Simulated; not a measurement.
# AlGaAs₂ with one Li guest: a line through an energy map

How does the energy of AlGaAs₂ with one Li guest (13 atoms in the cell, cell charge +1) vary with place of Li13 along a1, at place of Li13 along a2 = 0.125?

Computed with an electronic-structure code (DFT LDA, scalar-relativistic, plane waves, PAW, unless a step's input says otherwise).

## Step 1: Starting point

Symmetry: R3m, No. 160, trigonal system. Conventional cell: a = 3.972 Å, b = 3.972 Å, c = 19.456 Å, α = 90.00°, β = 90.00°, γ = 120.00°. Around Al (site symmetry 3m) lie 4 As at 2.43 to 2.44 Å. Ga (site symmetry 3m) has 4 As at 2.43 Å as nearest neighbours. As (site symmetry 3m) has 3 Ga at 2.43 Å and 1 Al at 2.44 Å as nearest neighbours. Around As (site symmetry 3m) lie 1 Ga at 2.43 Å and 3 Al at 2.43 Å.

As a file:

```
Al Ga As
1.0
     1.98592    1.14657    6.48530
    -1.98592    1.14657    6.48530
     0.00000   -2.29314    6.48530
Al Ga As
1 1 2
Cartesian
  0.0000 0.0000 19.4507
  0.0000 0.0000 9.7315
  0.0000 0.0000 2.4332
  0.0000 0.0000 12.1604
```

It goes back to an entry of the Materials Project, which need not be the stable form.

It is the result of an earlier relaxation at this level (volume 22.15 Å³/atom; gap on the mesh: 0.86 eV).

## Step 2: Plan of the line

Atoms count from 1 in the order of the input.

A guest moved over a lattice plane through the rigid host; the plane is (1 0 −2) of the conventional cell, half-way across the widest gap between atomic layers, origin above As11.

First coordinate, place of Li13 along a1: 8 values from 0.000 to 0.875, periodic. Second coordinate, place of Li13 along a2: 8 values from 0.000 to 0.875, periodic.

Nothing else is relaxed (host rigid, guest held in the plane). Points are written as (first, second).

The two vectors of the plane (Å): (0.000, 2.293, -6.485); (-3.972, 0.000, 0.000).

## Step 3: The run at (1/8, 1/8) of the map's two axes

File input.yaml:

```yaml
crystal:
  lattice:
    - [0.0, -2.2931377566, 6.4853043265]
    - [0.0, -6.8794132699, 0.0]
    - [5.9577466548, -3.4397066349, 0.0]
  atoms:
    - { symbol: Al, position: [0.9991920907, 0.6669359698, 0.6666666667] }
    - { symbol: Al, position: [0.9991920907, 0.3336026364, 0.3333333333] }
    - { symbol: Al, position: [0.9991920907, 0.0002693031, 1.0] }
    - { symbol: Ga, position: [0.5005441628, 0.1664852791, 0.6666666667] }
    - { symbol: Ga, position: [0.5005441628, 0.8331519457, 0.3333333333] }
    - { symbol: Ga, position: [0.5005441628, 0.4998186124, 0.0] }
    - { symbol: As, position: [0.3751921342, 0.5416026219, 0.6666666667] }
    - { symbol: As, position: [0.3751921342, 0.2082692886, 0.3333333333] }
    - { symbol: As, position: [0.3751921342, 0.8749359553, 0.0] }
    - { symbol: As, position: [0.8750746123, 0.0416417959, 0.6666666667] }
    - { symbol: As, position: [0.8750746123, 0.7083084626, 0.3333333333] }
    - { symbol: As, position: [0.8750746123, 0.3749751292, 0.0] }
    - { symbol: Li, position: [0.8125292172, 0.5626456546, 0.25] }
total_charge: 1
basis:
  ecutwfc: 420
kpoints:
  mp_grid: { grid: [4, 4, 4] }
hamiltonian:
  xc: lda
  pseudopotentials: { kind: paw, paw: { folder: soft_1 } }
scf:
  occupations: { method: gaussian, width: 0.05 }
output:
  forces: true
  stress: true
  eigenvalues: true
  write_density: true
  write_potential: true
  elf: true
  volumetric_format: npy
```

Launch:

```
$ dft run input.yaml --threads 4 --pin off --max-ram 8192MiB --backend cpu --events-out ev --progress --plain --runs-dir out
```

Standard output:

```text
Warning: <dir> the record states the generating functional pbe (its physics header spells it `PBE`), which answers neither for hamiltonian.xc's functional nor for the lda family's — results may be inconsistent (PPs are generated against a specific XC)
Warning: <dir> the record states the generating functional pbe (its physics header spells it `PBE`), which answers neither for hamiltonian.xc's functional nor for the lda family's — results may be inconsistent (PPs are generated against a specific XC)
Warning: <dir> the record states the generating functional pbe (its physics header spells it `PBE`), which answers neither for hamiltonian.xc's functional nor for the lda family's — results may be inconsistent (PPs are generated against a specific XC)
Warning: <dir> the record states the generating functional pbe (its physics header spells it `PBE`), which answers neither for hamiltonian.xc's functional nor for the lda family's — results may be inconsistent (PPs are generated against a specific XC)
Warning: RAYON_NUM_THREADS=4 ignored (pool sized by the plan → 4); use --threads N
Engine: dft, aarch64-unknown-linux-gnu
Pseudopotentials: kind: paw
Pseudopotential: Al, paw, valence charge 3, recommended cutoff 420 eV (normal), <dir>
Pseudopotential: Ga, paw, valence charge 13, recommended cutoff 420 eV (normal), <dir>
Pseudopotential: As, paw, valence charge 15, recommended cutoff 420 eV (normal), <dir>
Pseudopotential: Li, paw, valence charge 3, recommended cutoff 420 eV (normal), <dir>
Functional definition: SPW92
  exchange = slater_x
  correlation = pw_c
Crystal: 13 atoms, lattice volume = 265.805 Å³
Basis set: ecut = 420 eV, 5219 PW (Γ)
Bands: 84, of which v1, the nominal top of the filled ones, is band 70 counted from 1 (69 counted from 0)
Symmetry: 1 space group operations
Space group: P1 (ITA 1), of the structure as read, at distance tolerance 6.4e-5 Å
k-points: 36 of 64 (time reversal used)
Non-local potential: Al, projectors of the file, l = 0: 2, l = 1: 2, l = 2: 1
Non-local potential: Ga, projectors of the file, l = 0: 2, l = 1: 2, l = 2: 3, l = 3: 1
Non-local potential: As, projectors of the file, l = 0: 2, l = 1: 2, l = 2: 3, l = 3: 1
Non-local potential: Li, projectors of the file, l = 0: 3, l = 1: 2, l = 2: 1
PAW form: soft (Blöchl's): semilocal exchange-correlation on the pseudo side does not see the compensation charge
PAW frozen core: Al, regenerated for the run's functional, and the local potential with it (the file was generated under x = pbe(κ = 0.804, μ = 0.2195149727645171), c = pbe(β = 0.06672455060314922))
PAW frozen core: Ga, regenerated for the run's functional, and the local potential with it (the file was generated under x = pbe(κ = 0.804, μ = 0.2195149727645171), c = pbe(β = 0.06672455060314922))
PAW frozen core: As, regenerated for the run's functional, and the local potential with it (the file was generated under x = pbe(κ = 0.804, μ = 0.2195149727645171), c = pbe(β = 0.06672455060314922))
PAW one-centre angular grid: Al, 110 points (default); XC on 64 Gauss nodes
PAW one-centre angular grid: Ga, 590 points (default); XC on 64 Gauss nodes
PAW one-centre angular grid: As, 590 points (default); XC on 64 Gauss nodes
PAW one-centre angular grid: Li, 110 points (default); XC on 64 Gauss nodes
Initial density: superposition of atomic densities (chi_scale 0.1, normalization cell, long waves kept (reshape's long-wave potential 0.03 eV rms))
Initial wavefunctions: pseudopotential atomic-orbital guess
Functional: x = slater, c = lda
SCF iter   1: F=—  HF=-41513.272513 eV  |F-HF|=—  |Δ(HF+E_count)|=         —  Δρ=6.14e-2  dr2=1.33e1  ethr=3.10e-3  ⟨swp⟩=6.6  Hψ=11723  notcnv=0  defer=16
preconditioner: auto → Resta (q_TF=auto, 2.452 Å⁻¹)  ε∞=3.3  [insulator: Δε(μ)=1.009 eV  Ē_g=13.205 eV  σ=0.050 eV  W_gap=1.00  n_scr=68 (ndim 8)  ℏωp=20.1 eV  f_vac=0.000  D(μ)=0.00/eV (n_scr^D=0)  ε∞_Penn≈3.3]
SCF iter   2: F=—  HF=-41509.549815 eV  |F-HF|=—  |Δ(HF+E_count)|=    3.72e0  Δρ=2.73e-2  dr2=2.34e0  ethr=3.10e-3  ⟨swp⟩=3.0  Hψ=6478  notcnv=0  defer=257
SCF iter   3: F=—  HF=-41508.680686 eV  |F-HF|=—  |Δ(HF+E_count)|=   8.69e-1  Δρ=8.27e-3  dr2=2.11e-1  ethr=1.67e-3  ⟨swp⟩=3.0  Hψ=5721  notcnv=0  defer=257
SCF iter   4: F=—  HF=-41508.600951 eV  |F-HF|=—  |Δ(HF+E_count)|=   7.97e-2  Δρ=3.61e-3  dr2=2.99e-2  ethr=1.51e-4  ⟨swp⟩=3.0  Hψ=5690  notcnv=0  defer=257
SCF iter   5: F=—  HF=-41508.596876 eV  |F-HF|=—  |Δ(HF+E_count)|=   4.08e-3  Δρ=9.88e-4  dr2=3.52e-3  ethr=2.13e-5  ⟨swp⟩=2.0  Hψ=4459  notcnv=0  defer=257
SCF iter   6: F=—  HF=-41508.596853 eV  |F-HF|=—  |Δ(HF+E_count)|=   2.27e-5  Δρ=4.45e-4  dr2=5.55e-4  ethr=2.52e-6  ⟨swp⟩=2.0  Hψ=5336  notcnv=0  defer=257
SCF iter   7: F=—  HF=-41508.596712 eV  |F-HF|=—  |Δ(HF+E_count)|=   1.41e-4  Δρ=1.25e-4  dr2=3.54e-5  ethr=3.96e-7  ⟨swp⟩=2.0  Hψ=5250  notcnv=0  defer=257
SCF iter   8: F=—  HF=-41508.596717 eV  |F-HF|=—  |Δ(HF+E_count)|=   5.39e-6  Δρ=3.82e-5  dr2=3.09e-6  ethr=2.53e-8  ⟨swp⟩=2.0  Hψ=5453  notcnv=0  defer=257
SCF iter   9: F=—  HF=-41508.596719 eV  |F-HF|=—  |Δ(HF+E_count)|=   2.14e-6  Δρ=1.57e-5  dr2=7.41e-7  ethr=2.21e-9  ⟨swp⟩=2.0  Hψ=5251  notcnv=0  defer=257
SCF iter  10: F=-41508.596718 eV  HF=-41508.596718 eV  |F-HF|=1.12e-8  |Δ(HF+E_count)|=   8.69e-7  Δρ=4.01e-6  dr2=2.99e-8  ethr=7.14e-11  ⟨swp⟩=14.8  Hψ=26644  notcnv=0
SCF 1 converged in 10 iterations: F = -41508.596718 eV  dr2 = 2.99e-8
SCF converged after 10 iterations
Free energy (F): -41508.596718 eV
Harris-Foulkes:  -41508.596718 eV  (|F-HF|=1.12e-8)
Internal energy: -41508.596718 eV  (E = F + TS)
E sigma→0 (E₀):  -41508.596718 eV
Fermi energy:    7.724709 eV
--- Per-component energies (eV) ---
  E_band       = -1864.544131
  E_kinetic    = 1017.819463
  E_local      = -19136.580081  (includes V_loc(G=0)·N_el)
  E_nonlocal   = -2595.483632
  E_hartree    = 10764.068534
  E_xc         = -729.280466
  E_vxc        = -710.215381  (∫ρ·V_xc dr)
  E_paw        = -18698.430583  (= ΣΔE_a)
  E_vpaw       = -1968.219926  (= ΣTr[D̂ρ^β])
  E_aug_tail   = -0.000367  (compensation charges beyond the density's cutoff)
  E_ewald      = -12148.513555
  E_core_change = 17.803968  (= ΣΔE_core)
  E_smearing   = -0.000000  (= −TS)
  E_closure    = -0.000000  (closes the sum)
  E_deformation_potential = 14.196019  (in the stress; not in F)
  Σ components = -41508.596718   (vs F -41508.596718, Δ=0.00e0)
--- Forces (eV/Å), atoms counted from 1 ---
  atom   1  Al    -0.17637108    -0.31882925     0.35220466
  atom   2  Al     3.42493048     5.10150958     8.52662792
  atom   3  Al    -0.11449636    -0.02271170     0.40396919
  atom   4  Ga    -0.00345221    -0.03652371    -0.17120791
  atom   5  Ga     0.14075658    -0.14505777    -0.92529380
  atom   6  Ga    -0.05657223     0.12071810    -0.37846588
  atom   7  As    -0.00610239     0.04542092     0.11943635
  atom   8  As     0.01618893     0.09216995     0.28762578
  atom   9  As     0.03200151     0.05777058     0.15648696
  atom  10  As    -0.01783949    -0.29448774    -0.29836562
  atom  11  As     4.90441313   -12.09728009     4.36288628
  atom  12  As     0.02863339    -0.42744121    -0.28975839
  atom  13  Li    -8.17211400     7.92480200   -12.14617014
  max |Σ_I F_I| component: 5.97e-5 eV/Å
--- Stress (GPa, compression-positive) ---
        3.653858      -2.234890       3.439738
       -2.234890      14.469716       0.328902
        3.439737       0.328904       9.357606
  P = ⅓ Tr σ = 9.1604 GPa (91.604 kbar)
--- Band table (eV; the first three rows and the last of 36) ---
  k-point 0: bands = ["-41.0664", "-28.2346", "-28.2123", "-28.1904", "-28.1019", "-28.0941", "-27.9156", "-27.9088", "-27.8979", "-27.8824", "-27.8781", "-27.7018", "-27.6933", "-27.6882", "-27.6758", "-27.6710", "-27.6443", "-27.6392", "-27.6306", "-27.6226", "-27.6206", "-27.6051", "-27.6001", "-27.5839", "-27.5739", "-27.5736", "-27.5610", "-27.5588", "-27.5419", "-27.5391", "-27.5370", "-7.4798", "-7.4516", "-7.4399", "-7.3593", "-7.3538", "-7.3028", "-7.2856", "-7.2826", "-7.2279", "-7.2113", "-7.2081", "-7.1953", "-7.1930", "-7.1379", "-7.1366", "-5.2354", "-3.7894", "-3.6011", "-3.2906", "-2.8658", "-2.8038", "0.7094", "0.9941", "1.0731", "1.6475", "1.8451", "2.9686", "3.2746", "3.7706", "3.8042", "4.7205", "4.9218", "5.3393", "5.4978", "5.7836", "6.0515", "7.1374", "7.2072", "7.3148", "8.2173", "8.5428", "9.3005", "9.5638", "10.4407", "10.6968", "11.0472", "11.1580", "11.2643", "11.5068", "11.6040", "11.7626", "11.9718", "12.5672"]
  k-point 1: bands = ["-41.0664", "-28.2346", "-28.2123", "-28.1904", "-28.1019", "-28.0941", "-27.9156", "-27.9088", "-27.8979", "-27.8824", "-27.8781", "-27.7018", "-27.6933", "-27.6882", "-27.6758", "-27.6710", "-27.6443", "-27.6392", "-27.6306", "-27.6226", "-27.6206", "-27.6051", "-27.6001", "-27.5839", "-27.5739", "-27.5736", "-27.5610", "-27.5588", "-27.5419", "-27.5391", "-27.5370", "-7.4795", "-7.4523", "-7.4394", "-7.3599", "-7.3543", "-7.3019", "-7.2901", "-7.2796", "-7.2273", "-7.2118", "-7.2077", "-7.1969", "-7.1930", "-7.1375", "-7.1364", "-5.0410", "-3.9649", "-3.6412", "-3.4376", "-2.8898", "-2.8214", "0.7207", "0.9506", "1.2101", "1.5472", "2.0625", "3.4151", "3.7619", "3.9986", "4.1781", "4.7020", "4.8289", "4.9218", "5.3911", "5.6471", "5.8543", "6.1189", "6.6518", "7.0679", "8.7511", "9.2512", "9.6080", "9.7148", "10.0689", "10.3882", "10.9225", "11.1665", "11.3015", "11.4384", "11.5255", "12.0479", "12.2530", "12.4818"]
  k-point 2: bands = ["-41.0664", "-28.2346", "-28.2123", "-28.1904", "-28.1019", "-28.0941", "-27.9156", "-27.9088", "-27.8979", "-27.8824", "-27.8781", "-27.7018", "-27.6933", "-27.6882", "-27.6758", "-27.6710", "-27.6443", "-27.6392", "-27.6306", "-27.6226", "-27.6206", "-27.6051", "-27.6001", "-27.5839", "-27.5739", "-27.5736", "-27.5610", "-27.5588", "-27.5419", "-27.5391", "-27.5370", "-7.4794", "-7.4532", "-7.4385", "-7.3606", "-7.3548", "-7.3017", "-7.2939", "-7.2767", "-7.2263", "-7.2123", "-7.2068", "-7.1989", "-7.1930", "-7.1372", "-7.1362", "-4.5559", "-4.4747", "-3.8548", "-3.1665", "-3.0621", "-2.8933", "0.6888", "1.0065", "1.3431", "1.4391", "3.0975", "3.4283", "3.6886", "3.7322", "4.2012", "4.6050", "4.8468", "5.0639", "5.3316", "5.3854", "6.1650", "6.2375", "6.5523", "6.8476", "8.4164", "8.5293", "8.7939", "9.6764", "10.2495", "10.3600", "10.9495", "11.1967", "11.4467", "11.6021", "11.8325", "11.9224", "12.0146", "12.1012"]
  k-point 35: bands = ["-41.0664", "-28.2346", "-28.2123", "-28.1904", "-28.1019", "-28.0941", "-27.9156", "-27.9088", "-27.8979", "-27.8824", "-27.8781", "-27.7018", "-27.6933", "-27.6882", "-27.6758", "-27.6710", "-27.6443", "-27.6392", "-27.6306", "-27.6226", "-27.6206", "-27.6051", "-27.6001", "-27.5839", "-27.5739", "-27.5736", "-27.5610", "-27.5588", "-27.5419", "-27.5391", "-27.5370", "-7.4802", "-7.4509", "-7.4417", "-7.3600", "-7.3551", "-7.2991", "-7.2935", "-7.2792", "-7.2268", "-7.2102", "-7.2084", "-7.1970", "-7.1937", "-7.1375", "-7.1359", "-4.4683", "-4.2069", "-3.6818", "-3.5951", "-3.4829", "-2.8677", "0.6573", "1.0700", "1.6860", "1.8470", "2.6435", "3.0838", "4.1486", "4.2622", "4.5596", "4.6651", "4.9679", "5.2069", "5.5110", "5.6780", "5.7396", "5.8434", "6.1339", "6.2063", "8.2997", "8.6508", "8.9364", "9.6202", "9.8375", "10.0546", "10.4239", "11.0509", "11.1752", "11.2814", "11.4783", "11.7503", "11.9969", "12.1411"]
```

It took 35 s on 4 threads of Arm Neoverse V1, shared host; peak memory 1 GiB.

Density in a lattice plane of the grid's cell (edges 6.88 and 6.88 Å, at 0.000 of the third edge), which holds Al and Ga and As.

Ten even steps from '0' (0.02 e/Å³) to '9' (41.32 e/Å³):
```
000000001100000000000000
000000015830000000000000
000000003850000000000000
000000000110000000000000
000000000000000000000000
000000000000000000000000
000000000000000000000000
000000000000000000000000
000000000003310000000000
000000000004940000000000
000000000001330000001100
000000000000000000015830
000000000000000000003751
000000000000000000000110
000000000000000000000000
000000000000000000000000
000000000000000000000000
000000000000000000000000
000000000000000000000000
000000000000000000000000
```
Columns run along the first of these edges and rows up along the second, over one cell in 24 and 20 even steps from the bottom left corner. Atoms in the plane (fractional): Al at (1.00, 0.00), Ga at (0.50, 0.50), As at (0.38, 0.87), As at (0.88, 0.37).

ELF in the same plane.

Ten even steps from ' ' (0.01) to '@' (0.92):
```
    --@@@@@@##++----++****++::        ..----::  
....--%%@@@@##==..  ..++****--..      ..::--==::
--::--**%%%%##++..  ..--****==..        ..::----
::::::--++####**++----++****==::          ....::
      ..::--++**##########**==::                
          ..--++**########**==..                
            ..::============--::............    
..          ..::::::::::..::::--------======--::
--..        ..::::::..      ::--==************++
++--..        ..::::..  ..  ..--++####**********
**++::        ..::::::..    ..::++%%##++----++**
****--..        ::::::::....::--++%%##==    ..++
****==..        ....::::::::::--++####++..    --
****++::            ..::::::::::--++####++----++
####++::                  ........--++##########
@@##++::                          ..--**%%@@@@@@
@@##==::......                      ..--**%%@@@@
++====--------------::..              ::--==++++
    --**####****++++++==::..          ..::..    
@@..--%%@@%%##**********++::..        ::--::  ::
```
Columns run along the first of these edges and rows up along the second, over one cell in 24 and 20 even steps from the bottom left corner. Atoms in the plane (fractional): Al at (1.00, 0.00), Ga at (0.50, 0.50), As at (0.38, 0.87), As at (0.88, 0.37).

Both are smooth fields of the valence electrons: close to the nuclei they are not physical.

The highest ELF values outside the cores: 0.93 on the Al–As line, 1.1 Å from Al; 0.93 between the atoms, 1.2 Å from Al; 0.78 on the As–Ga line, 1.0 Å from As.

(Part 1 of 3 ends here.)
